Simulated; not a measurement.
**AlCu3: pulling the crystal apart**

Aim: for AlCu3, open the crystal across a (1 1 1) plane.

Method: DFT r2SCAN, scalar-relativistic, plane waves, PAW.

3 further runs of the same task are left out: 3 set aside as unsound or not needed.

### Step 1. The structure to begin with

Symmetry: Fm-3m, No. 225, cubic system. Conventional cell: a = 5.781 Å, b = 5.781 Å, c = 5.781 Å, α = 90.00°, β = 90.00°, γ = 90.00°. Around Al (site symmetry m-3m) lie 8 Cu at 2.50 Å. Cu (site symmetry m-3m) has 8 Cu at 2.50 Å in its first shell of neighbours. Around Cu (site symmetry -43m) lie 4 Al at 2.50 Å and 4 Cu at 2.50 Å.

As a file:

```cif
data_structure
_symmetry_space_group_name_H-M 'P 1'
_symmetry_Int_Tables_number 1
_cell_length_a 4.0880
_cell_length_b 4.0880
_cell_length_c 10.0136
_cell_angle_alpha 90.000
_cell_angle_beta 90.000
_cell_angle_gamma 60.000
_cell_volume 144.93
loop_
_atom_site_label
_atom_site_type_symbol
_atom_site_fract_x
_atom_site_fract_y
_atom_site_fract_z
_atom_site_occupancy
Al1 Al 0.66667 0.66667 0.33333 1
Al2 Al 0.00000 0.00000 0.00000 1
Al3 Al 0.33333 0.33333 0.66667 1
Cu1 Cu 0.66667 0.66667 0.83333 1
Cu2 Cu 0.00000 0.00000 0.50000 1
Cu3 Cu 0.33333 0.33333 0.16667 1
Cu4 Cu 0.66667 0.66667 0.58333 1
Cu5 Cu 0.00000 0.00000 0.25000 1
Cu6 Cu 0.33333 0.33333 0.91667 1
Cu7 Cu 0.66667 0.66667 0.08333 1
Cu8 Cu 0.00000 0.00000 0.75000 1
Cu9 Cu 0.33333 0.33333 0.41667 1
```

It goes back to an entry of the Materials Project, which need not be the stable form.

It is built from the cell relaxed beforehand with the same method (12.08 Å³/atom).

### Step 2. Zero of the scan

Contents of input.yaml:

```yaml
crystal:
  lattice:
    - [2.8906715113, -2.8906715113, 0.0]
    - [2.8906715113, 0.0, -2.8906715113]
    - [5.7813430225, 5.7813430225, 5.7813430225]
  atoms:
    - { symbol: Al, position: [0.6666666667, 0.6666666667, 0.3333333333] }
    - { symbol: Al, position: [1.0, 0.0, 0.0] }
    - { symbol: Al, position: [0.3333333333, 0.3333333333, 0.6666666667] }
    - { symbol: Cu, position: [0.6666666667, 0.6666666667, 0.8333333333] }
    - { symbol: Cu, position: [1.0, 0.0, 0.5] }
    - { symbol: Cu, position: [0.3333333333, 0.3333333333, 0.1666666667] }
    - { symbol: Cu, position: [0.6666666667, 0.6666666667, 0.5833333333] }
    - { symbol: Cu, position: [1.0, 0.0, 0.25] }
    - { symbol: Cu, position: [0.3333333333, 0.3333333333, 0.9166666667] }
    - { symbol: Cu, position: [0.6666666667, 0.6666666667, 0.0833333333] }
    - { symbol: Cu, position: [1.0, 0.0, 0.75] }
    - { symbol: Cu, position: [0.3333333333, 0.3333333333, 0.4166666667] }
basis:
  ecutwfc: 500
kpoints:
  mp_grid: { grid: [13, 13, 5] }
hamiltonian:
  xc: r2scan
scf:
  occupations: { method: gaussian, width: 0.15 }
output:
  forces: true
  stress: true
  eigenvalues: true
  write_density: true
  write_potential: true
  elf: true
  volumetric_format: npy
```

The run is started by

```
> dft run input.yaml --threads 2 --pin off --max-ram 5120MiB --backend cpu --events-out ev --progress --plain --runs-dir out
```

Output:

```text
Warning: RAYON_NUM_THREADS=2 ignored (pool sized by the plan → 2); use --threads N
Engine: dft, x86_64-unknown-linux-gnu
Pseudopotentials: kind: paw
Pseudopotential: Al, paw, valence charge 3, recommended cutoff 500 eV (meta_gga), Al.paw
Pseudopotential: Cu, paw, valence charge 19, recommended cutoff 500 eV (meta_gga), Cu.paw
Functional definition: r2SCAN
  parameter k0 = 0.174
  parameter k1 = 0.065
  parameter a1 = 4.9479
  exchange = r2scan_x(k0 = k0, k1 = k1, a1 = a1)
  correlation = r2scan_c
Crystal: 12 atoms, lattice volume = 144.926 Å³
Basis set: ecut = 500 eV, 3715 PW (Γ), exchange–correlation on 120×120×300 points (64 copies of the dense FFT grid, shifted against one another)
Bands: 108, of which v1, the nominal top of the filled ones, is band 90 counted from 1 (89 counted from 0)
Symmetry: 36 space group operations
Space group: Fm-3m (ITA 225), of the structure as read, at distance tolerance 5.3e-5 Å
k-points: 91 of 845
Non-local potential: Al, projectors of the file, l = 0: 2, l = 1: 2, l = 2: 1
Non-local potential: Cu, projectors of the file, l = 0: 3, l = 1: 2, l = 2: 3, l = 3: 1
PAW form: soft (Blöchl's): semilocal exchange-correlation on the pseudo side does not see the compensation charge
PAW frozen core: Al, regenerated for the run's functional (the file was generated under x = pbe(κ = 0.804, μ = 0.2195149727645171), c = pbe(β = 0.06672455060314922))
PAW frozen core: Cu, regenerated for the run's functional (the file was generated under x = pbe(κ = 0.804, μ = 0.2195149727645171), c = pbe(β = 0.06672455060314922))
PAW one-centre angular grid: Al, 302 points (default); XC on 160 Gauss nodes
PAW one-centre angular grid: Cu, 590 points (default); XC on 160 Gauss nodes
Initial density: superposition of atomic densities (neutral atoms: chi_scale 0, normalization atom), corrected by the library's trained network
Initial wavefunctions: pseudopotential atomic-orbital guess
Functional: x = r2scan, c = r2scan; τ floored in thin density (d = 2e-4 eV/Å³)
SCF iter   1: F=—  HF=-61304.769976 eV  |F-HF|=—  |Δ(HF+E_count)|=         —  Δρ=3.78e-2  dr2=1.26e0  dr2_τ=2.27e-2  ethr=1.77e-3  ⟨swp⟩=5.0  Hψ=35421  notcnv=0  defer=59
preconditioner: auto → Kerker (q_TF=auto, 2.829 Å⁻¹)  [metal: Δε(μ)=0.014 eV  Ē_g=9.486 eV  σ=0.150 eV  W_gap=0.05  n_scr=50 (ndim 8)  ℏωp=32.1 eV  f_vac=0.001  D(μ)=3.27/eV (n_scr^D=24)]
SCF iter   2: F=—  HF=-61304.694900 eV  |F-HF|=—  |Δ(HF+E_count)|=   7.51e-2  Δρ=1.43e-2  dr2=1.21e-1  dr2_τ=1.08e-2  ethr=6.98e-4  ⟨swp⟩=2.0  Hψ=16567  notcnv=0  defer=941
SCF iter   3: F=—  HF=-61304.598415 eV  |F-HF|=—  |Δ(HF+E_count)|=   9.65e-2  Δρ=7.93e-3  dr2=7.85e-2  dr2_τ=3.39e-4  ethr=6.74e-5  ⟨swp⟩=2.1  Hψ=17343  notcnv=0  defer=941
SCF iter   4: F=—  HF=-61304.579276 eV  |F-HF|=—  |Δ(HF+E_count)|=   1.91e-2  Δρ=2.98e-3  dr2=9.75e-3  dr2_τ=9.23e-5  ethr=4.36e-5  ⟨swp⟩=1.1  Hψ=11530  notcnv=0  defer=939
SCF iter   5: F=—  HF=-61304.577726 eV  |F-HF|=—  |Δ(HF+E_count)|=   1.55e-3  Δρ=1.50e-3  dr2=2.12e-3  dr2_τ=2.76e-5  ethr=5.42e-6  ⟨swp⟩=2.0  Hψ=13473  notcnv=0  defer=939
SCF iter   6: F=—  HF=-61304.578764 eV  |F-HF|=—  |Δ(HF+E_count)|=   1.04e-3  Δρ=7.48e-4  dr2=7.53e-4  dr2_τ=7.68e-6  ethr=1.18e-6  ⟨swp⟩=2.0  Hψ=11697  notcnv=0  defer=939
SCF iter   7: F=—  HF=-61304.578942 eV  |F-HF|=—  |Δ(HF+E_count)|=   1.79e-4  Δρ=2.53e-4  dr2=1.13e-4  dr2_τ=7.10e-7  ethr=4.18e-7  ⟨swp⟩=2.0  Hψ=13774  notcnv=0  defer=939
SCF iter   8: F=—  HF=-61304.578904 eV  |F-HF|=—  |Δ(HF+E_count)|=   3.87e-5  Δρ=5.80e-5  dr2=5.00e-6  dr2_τ=3.19e-8  ethr=6.26e-8  ⟨swp⟩=2.0  Hψ=13774  notcnv=0  defer=939
SCF iter   9: F=—  HF=-61304.578891 eV  |F-HF|=—  |Δ(HF+E_count)|=   1.23e-5  Δρ=1.96e-5  dr2=3.58e-7  dr2_τ=1.41e-9  ethr=2.78e-9  ⟨swp⟩=2.0  Hψ=13778  notcnv=0  defer=939
SCF iter  10: F=-61304.578891 eV  HF=-61304.578891 eV  |F-HF|=1.71e-8  |Δ(HF+E_count)|=   2.42e-8  Δρ=1.84e-6  dr2=5.73e-9  dr2_τ=3.51e-10  ethr=5.56e-11  ⟨swp⟩=11.2  Hψ=63295  notcnv=0
SCF 1 converged in 10 iterations: F = -61304.578891 eV  dr2 = 5.73e-9
SCF converged after 10 iterations
Free energy (F): -61304.578891 eV
Harris-Foulkes:  -61304.578891 eV  (|F-HF|=1.71e-8)
Internal energy: -61304.541021 eV  (E = F + TS)
E sigma→0 (E₀):  -61304.559956 eV
Entropy (-TS):   -0.037871 eV (-3.156 meV/atom)
Fermi energy:    15.231808 eV
--- Per-component energies (eV) ---
  E_band       = -3709.390781
  E_kinetic    = 2772.676517
  E_local      = -41793.259170  (includes V_loc(G=0)·N_el)
  E_nonlocal   = 3577.052032
  E_hartree    = 18644.909500
  E_xc         = -870.013208
  E_vxc        = -1226.079273  (∫ρ·V_xc dr)
  E_paw        = -16514.710293  (= ΣΔE_a)
  E_vpaw       = -4416.036383  (= ΣTr[D̂ρ^β])
  E_aug_tail   = 0.001293  (compensation charges beyond the density's cutoff)
  E_vtau       = 86.441646  (kinetic-family band-sum trace: ∫τ·v_τ [+ j·A + Jᵃ·Aᵃ] dr)
  E_ewald      = -27118.307396
  E_core_change = -2.890296  (= ΣΔE_core)
  E_smearing   = -0.037871  (= −TS)
  E_closure    = -0.000000  (closes the sum)
  Σ components = -61304.578891   (vs F -61304.578891, Δ=0.00e0)
--- Forces (eV/Å), atoms counted from 1 ---
  atom   1  Al    -0.00000000     0.00000000     0.00000000
  atom   2  Al    -0.00000000    -0.00000000    -0.00000000
  atom   3  Al     0.00000000    -0.00000000     0.00000000
  atom   4  Cu     0.00000000    -0.00000000     0.00000000
  atom   5  Cu     0.00000000    -0.00000000     0.00000000
  atom   6  Cu     0.00000000     0.00000000     0.00000000
  atom   7  Cu     0.00295579     0.00295579     0.00295579
  atom   8  Cu     0.00295579     0.00295579     0.00295579
  atom   9  Cu     0.00295579     0.00295579     0.00295579
  atom  10  Cu    -0.00295579    -0.00295579    -0.00295579
  atom  11  Cu    -0.00295579    -0.00295579    -0.00295579
  atom  12  Cu    -0.00295579    -0.00295579    -0.00295579
  max |Σ_I F_I| component: 5.64e-18 eV/Å
--- Stress (GPa, compression-positive) ---
        0.017780      -0.163693      -0.163693
       -0.163693       0.017780      -0.163693
       -0.163693      -0.163693       0.017780
  P = ⅓ Tr σ = 0.0178 GPa (0.178 kbar)
--- Band table (eV; the first three rows and the last of 91) ---
  k-point 0: bands = ["-101.8781", "-101.8774", "-101.8774", "-101.8762", "-101.8762", "-101.8756", "-101.5503", "-101.5503", "-101.5502", "-57.7011", "-57.7002", "-57.7002", "-57.6985", "-57.6985", "-57.6971", "-57.6971", "-57.6971", "-57.6971", "-57.6929", "-57.6929", "-57.6924", "-57.6919", "-57.6919", "-57.6919", "-57.6919", "-57.6898", "-57.6898", "-57.3717", "-57.3717", "-57.3710", "-57.3668", "-57.3668", "-57.3662", "-57.3662", "-57.3662", "-57.3662", "4.0764", "5.6451", "5.6451", "9.3829", "9.3829", "10.3211", "10.3211", "10.3569", "10.3569", "10.3569", "10.3569", "10.4142", "10.4154", "10.4154", "10.9114", "10.9114", "10.9114", "10.9114", "10.9684", "10.9684", "11.2400", "11.2400", "11.2400", "11.2400", "11.3138", "11.3157", "11.3157", "11.8407", "11.8407", "11.8407", "11.8407", "11.8532", "11.8532", "12.3380", "12.3394", "12.3394", "12.5100", "12.5100", "12.5412", "12.5412", "12.5412", "12.5412", "12.6306", "12.6306", "12.6780", "12.6780", "12.6780", "12.6780", "13.7020", "13.7020", "17.7881", "17.7881", "17.7881", "17.7881", "19.0687", "19.0695", "19.0695", "19.0796", "19.0796", "19.0796", "19.0796", "19.3686", "19.3686", "19.5135", "19.5141", "19.5141", "21.0364", "21.3110", "21.3110", "22.2951", "22.4123", "22.4138"]
  k-point 1: bands = ["-101.8780", "-101.8776", "-101.8771", "-101.8764", "-101.8760", "-101.8757", "-101.5503", "-101.5503", "-101.5502", "-57.7012", "-57.7010", "-57.6990", "-57.6985", "-57.6985", "-57.6976", "-57.6976", "-57.6966", "-57.6966", "-57.6940", "-57.6925", "-57.6925", "-57.6922", "-57.6921", "-57.6912", "-57.6912", "-57.6899", "-57.6899", "-57.3719", "-57.3716", "-57.3711", "-57.3668", "-57.3668", "-57.3664", "-57.3664", "-57.3661", "-57.3661", "4.1411", "5.0931", "6.2943", "8.6813", "9.8903", "10.2967", "10.2967", "10.3116", "10.3116", "10.3885", "10.4038", "10.4038", "10.4680", "10.4680", "10.8085", "10.8085", "10.9490", "10.9806", "10.9806", "11.0800", "11.2466", "11.2466", "11.2498", "11.2498", "11.3097", "11.3097", "11.3163", "11.7331", "11.7331", "11.8041", "11.9057", "11.9667", "11.9667", "12.2891", "12.2972", "12.2972", "12.5285", "12.5285", "12.5365", "12.5365", "12.5583", "12.5583", "12.6258", "12.6258", "12.6621", "12.6621", "12.6857", "12.6857", "13.2300", "14.4405", "17.8099", "17.8099", "17.8742", "17.8742", "17.9902", "18.6201", "18.6201", "18.7509", "18.7509", "19.2706", "19.5100", "19.6146", "19.6146", "19.8829", "19.8829", "19.9195", "21.2067", "21.3831", "21.4607", "22.1645", "22.1645", "22.3805"]
  k-point 2: bands = ["-101.8779", "-101.8778", "-101.8769", "-101.8766", "-101.8758", "-101.8757", "-101.5503", "-101.5502", "-101.5502", "-57.7014", "-57.7014", "-57.6983", "-57.6983", "-57.6980", "-57.6980", "-57.6977", "-57.6963", "-57.6963", "-57.6953", "-57.6929", "-57.6929", "-57.6920", "-57.6919", "-57.6906", "-57.6906", "-57.6902", "-57.6902", "-57.3719", "-57.3714", "-57.3712", "-57.3667", "-57.3667", "-57.3665", "-57.3665", "-57.3660", "-57.3660", "4.3343", "4.6533", "6.9939", "7.9266", "10.1693", "10.2764", "10.2764", "10.2819", "10.2819", "10.3119", "10.4341", "10.4341", "10.5696", "10.5696", "10.6886", "10.6886", "10.9710", "11.0124", "11.0124", "11.2289", "11.2590", "11.2590", "11.2707", "11.2707", "11.2931", "11.2931", "11.3046", "11.6688", "11.6688", "11.7573", "12.0060", "12.0924", "12.0924", "12.1588", "12.2060", "12.2060", "12.5215", "12.5215", "12.5754", "12.5754", "12.5761", "12.5761", "12.6182", "12.6182", "12.6369", "12.6369", "12.6884", "12.6884", "13.0070", "15.4381", "16.6511", "17.9220", "17.9220", "18.0682", "18.0682", "18.2837", "18.2837", "18.3656", "18.3656", "19.2206", "19.6847", "19.8632", "20.1302", "20.1302", "20.2820", "20.2820", "21.1541", "21.6296", "21.7089", "21.8191", "21.8191", "22.0866"]
  k-point 90: bands = ["-101.8769", "-101.8768", "-101.8768", "-101.8767", "-101.8767", "-101.8766", "-101.5504", "-101.5504", "-101.5504", "-57.7047", "-57.7037", "-57.7037", "-57.7013", "-57.7010", "-57.7007", "-57.6973", "-57.6965", "-57.6960", "-57.6947", "-57.6946", "-57.6932", "-57.6890", "-57.6886", "-57.6878", "-57.6876", "-57.6876", "-57.6869", "-57.3707", "-57.3707", "-57.3706", "-57.3671", "-57.3669", "-57.3668", "-57.3663", "-57.3663", "-57.3660", "7.5622", "7.7465", "8.0610", "8.5283", "8.6870", "8.8457", "9.4426", "9.7562", "9.7638", "10.1495", "10.3820", "10.4020", "10.7381", "10.7882", "10.9111", "11.0317", "11.0739", "11.0851", "11.1505", "11.2070", "11.2106", "11.2932", "11.3154", "11.3352", "11.4771", "11.5033", "11.5307", "11.5946", "11.6247", "11.6306", "11.6811", "11.6835", "11.8147", "11.8970", "11.9258", "11.9370", "12.4576", "12.4733", "12.4999", "12.5383", "12.5424", "12.5451", "12.6181", "12.6439", "12.6472", "12.7177", "12.7481", "12.7728", "12.9027", "12.9110", "12.9785", "13.4626", "13.8413", "14.0229", "14.0686", "14.4597", "14.6102", "18.8560", "19.4969", "19.6255", "20.1410", "20.8521", "20.9444", "22.0602", "22.0783", "22.2957", "22.3522", "23.5518", "23.6877", "24.3053", "24.3804", "25.5732"]
```

Wall time 2.9 min (2 threads of Intel Xeon at 2.50GHz (Skylake/Cascade Lake), shared host); peak memory 1.6 GiB.

Density in a lattice plane of the grid's cell (edges 4.09 and 10.01 Å, at 0.000 of the third edge), which holds Al and Cu.

Ten even steps from ' ' (0.07 e/Å³) to '@' (65.53 e/Å³):
```
                    
                    
                    
..                  
@@::              ::
..                  
                    
                    
..                  
@@::              ::
..                  
                    
                    
..                  
@@::              ::
..                  
                    
                    
                    
                    
```
Columns run along the first of these edges and rows up along the second, over one cell in 10 and 20 even steps from the bottom left corner. Atoms in the plane (fractional): Al at (0.00, 0.00), Cu at (1.00, 0.50), Cu at (0.00, 0.25), Cu at (1.00, 0.75).

ELF in the same plane.

Ten even steps from ' ' (0.02) to '@' (0.92):
```
  ..++==--::--==++..
++++++--::::::--++++
::::----::::::----::
--::..::::::::::..::
@@++..::======::..++
==::..--++++++--..::
....--==++++====--..
....::----------::..
--::..::--::--::..::
@@++..::--::--::..++
--::..::--::--::..::
....::----------::..
....--====++++==--..
==::..--++++++--..::
@@++..::======::..++
--::..::::::::::..::
::::----::::::----::
++++++--::::::--++++
  ..++==--::--==++..
    --++------++--  
```
Columns run along the first of these edges and rows up along the second, over one cell in 10 and 20 even steps from the bottom left corner. Atoms in the plane (fractional): Al at (0.00, 0.00), Cu at (1.00, 0.50), Cu at (0.00, 0.25), Cu at (1.00, 0.75).

Both are smooth fields of the valence electrons: close to the nuclei they are not physical.

Maxima of ELF outside the ion cores: 0.54 in the shell around Al, 1.0 Å from Al.

The cell is repeated 3 times, 12 atoms in all. The reference gives a free energy of -61304.5789 eV, pressure 0.02 GPa, largest force 0.005 eV/Å and gap on the mesh none (metal).

### Step 3. The scan: pulling the crystal apart

The cut lies on the cell's a–b face, a (1 1 1) plane of area 14.47 Å², between layers 0.84 Å apart (Cu below, Cu above); the cell is 10.0 Å thick. Vector c is lengthened by d along the normal with the atoms' Cartesian places fixed: one unrelaxed cut per cell.

### Step 4. d = 1.00 Å

Contents of input.yaml:

```yaml
crystal:
  lattice:
    - [2.8906715113, -2.8906715113, 0.0]
    - [2.8906715113, 0.0, -2.8906715113]
    - [6.3586932917, 6.3586932917, 6.3586932917]
  atoms:
    - { symbol: Al, position: [0.6666666667, 0.6666666667, 0.1894172919] }
    - { symbol: Al, position: [1.0, 0.0, 0.7955526258] }
    - { symbol: Al, position: [0.3333333333, 0.3333333333, 0.4924849588] }
    - { symbol: Cu, position: [0.6666666667, 0.6666666667, 0.6440187923] }
    - { symbol: Cu, position: [1.0, 0.0, 0.3409511253] }
    - { symbol: Cu, position: [0.3333333333, 0.3333333333, 0.0378834584] }
    - { symbol: Cu, position: [0.6666666667, 0.6666666667, 0.4167180421] }
    - { symbol: Cu, position: [1.0, 0.0, 0.1136503751] }
    - { symbol: Cu, position: [0.3333333333, 0.3333333333, 0.719785709] }
    - { symbol: Cu, position: [0.6666666667, 0.6666666667, 0.8713195425] }
    - { symbol: Cu, position: [1.0, 0.0, 0.5682518756] }
    - { symbol: Cu, position: [0.3333333333, 0.3333333333, 0.2651842086] }
basis:
  ecutwfc: 500
kpoints:
  mp_grid: { grid: [13, 13, 5] }
hamiltonian:
  xc: r2scan
scf:
  occupations: { method: gaussian, width: 0.15 }
output:
  forces: true
  stress: true
  eigenvalues: true
```

The run is started by

```
> dft run input.yaml --threads 2 --pin off --max-ram 5120MiB --backend cpu --events-out ev --progress --plain --runs-dir out
```

Output, cut to the lines that bear on the results:

```text
Warning: RAYON_NUM_THREADS=2 ignored (pool sized by the plan → 2); use --threads N
[...]
[... 4 set-up lines as earlier in the session ...]
[...]
Crystal: 12 atoms, lattice volume = 159.399 Å³
Basis set: ecut = 500 eV, 4067 PW (Γ), exchange–correlation on 120×120×324 points (64 copies of the dense FFT grid, shifted against one another)
Bands: 108, of which v1, the nominal top of the filled ones, is band 90 counted from 1 (89 counted from 0)
Symmetry: 6 space group operations
Space group: P3m1 (ITA 156), of the structure as read, at distance tolerance 5.4e-5 Å
k-points: 91 of 845 (time reversal used)
[...]
SCF converged after 13 iterations
Free energy (F): -61302.829314 eV
[...]
E sigma→0 (E₀):  -61302.811813 eV
Entropy (-TS):   -0.035003 eV (-2.917 meV/atom)
Fermi energy:    13.502027 eV
[...]
--- Forces (eV/Å), atoms counted from 1 ---
  atom   1  Al    -0.41629099    -0.41629099    -0.41629099
  atom   2  Al     0.27618085     0.27618085     0.27618085
  atom   3  Al     0.02052010     0.02052010     0.02052010
  atom   4  Cu     0.07636961     0.07636961     0.07636961
  atom   5  Cu    -0.01388240    -0.01388240    -0.01388240
  atom   6  Cu    -0.29936603    -0.29936603    -0.29936603
  atom   7  Cu    -0.02720572    -0.02720572    -0.02720572
  atom   8  Cu    -0.20251985    -0.20251985    -0.20251985
[...]
--- Stress (GPa, compression-positive) ---
       -4.523274      -1.565246      -1.565246
       -1.565246      -4.523274      -1.565246
       -1.565246      -1.565246      -4.523274
  P = ⅓ Tr σ = -4.5233 GPa (-45.233 kbar)
--- Band table (eV; the first three rows and the last of 91) ---
[...]
```

Wall time 5.1 min (2 threads of Intel Xeon at 2.50GHz (Skylake/Cascade Lake), shared host); peak memory 1.7 GiB.

[end of part 1 of 2]
